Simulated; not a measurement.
Crystal: Cu3O2.

```
Cu O
1.0
    -2.02298    2.02298    3.67362
     2.02298   -2.02298    3.67362
     2.02298    2.02298   -3.67362
Cu O
3 2
Cartesian
  0.0000 0.0000 0.0000
  0.0000 2.0230 1.8368
  2.0230 0.0000 1.8368
  0.0000 2.0230 0.0000
  2.0230 0.0000 0.0000
```

The cell comes from a database or a generator and needn't be the stable form of this composition.

```yaml
Program: an electronic-structure code
Task: relaxation of cell and atoms
Functional: LDA
Potentials_or_basis: built-in PAW
Cutoff: "420 eV (not typed: the program's choice for these potentials)"
k_mesh: 9 × 9 × 9
Occupations: fermi-dirac, width 0.05 eV
Spin: no spin polarisation
```

At the start: volume 12.03 Å³/atom.

Task: Where does the relaxation end?

Result: It ends after 8 steps and the volume is 10.98 Å³/atom (-8.7 %); space group I4/mmm (No. 139, to 0.05 Å).

The path:
| step | energy change (eV) | largest force (eV/Å) | volume (Å³) |
| --- | --- | --- | --- |
| 1 | 0.0000 | 0.0000 | 60.14 |
| 2 | -0.1515 | 0.0000 | 57.57 |
| 3 | -0.2135 | 0.0000 | 54.62 |
| 4 | -0.2131 | 0.0000 | 55.07 |
| 5 | -0.2131 | 0.0000 | 55.07 |
| 6 | -0.1986 | 0.0000 | 55.07 |
| 7 | -0.1996 | 0.0000 | 54.90 |
| 8 | -0.1989 | 0.0000 | 54.90 |

Final structure:
```cif
data_structure
_symmetry_space_group_name_H-M 'P 1'
_symmetry_Int_Tables_number 1
_cell_length_a 4.5320
_cell_length_b 4.5320
_cell_length_c 4.5320
_cell_angle_alpha 128.888
_cell_angle_beta 128.888
_cell_angle_gamma 75.191
_cell_volume 54.90
loop_
_atom_site_label
_atom_site_type_symbol
_atom_site_fract_x
_atom_site_fract_y
_atom_site_fract_z
_atom_site_occupancy
Cu1 Cu 0.00000 0.00000 0.00000 1
Cu2 Cu 0.75000 0.25000 0.50000 1
Cu3 Cu 0.25000 0.75000 0.50000 1
O1 O 0.50000 0.00000 0.50000 1
O2 O 0.00000 0.50000 0.50000 1
```

Caveat: the plane-wave basis is chosen anew once the cell has moved, so the energies of steps on either side of that aren't comparable; the pressure holds a Pulay correction of +0.7 GPa for the finite cutoff; an odd number of electrons without spin polarisation forces a metal; a magnetic or distorted state may lie lower; the run has no spin polarisation; the PAW data sets come from PBE, with cores solved anew for the run's functional, which leaves a small shift of forces and pressure.

A run of the LDA cell relaxation behind this (5 atoms in its input) took 64 s (wall time) on 2 threads of Arm Neoverse V1, with a peak memory of 0.44 GiB. Launch command: `dft run input.yaml --threads 2 --pin off --max-ram 5632MiB --backend cpu --events-out ev --progress --plain --runs-dir out`. The host was shared, and the program was a development build.
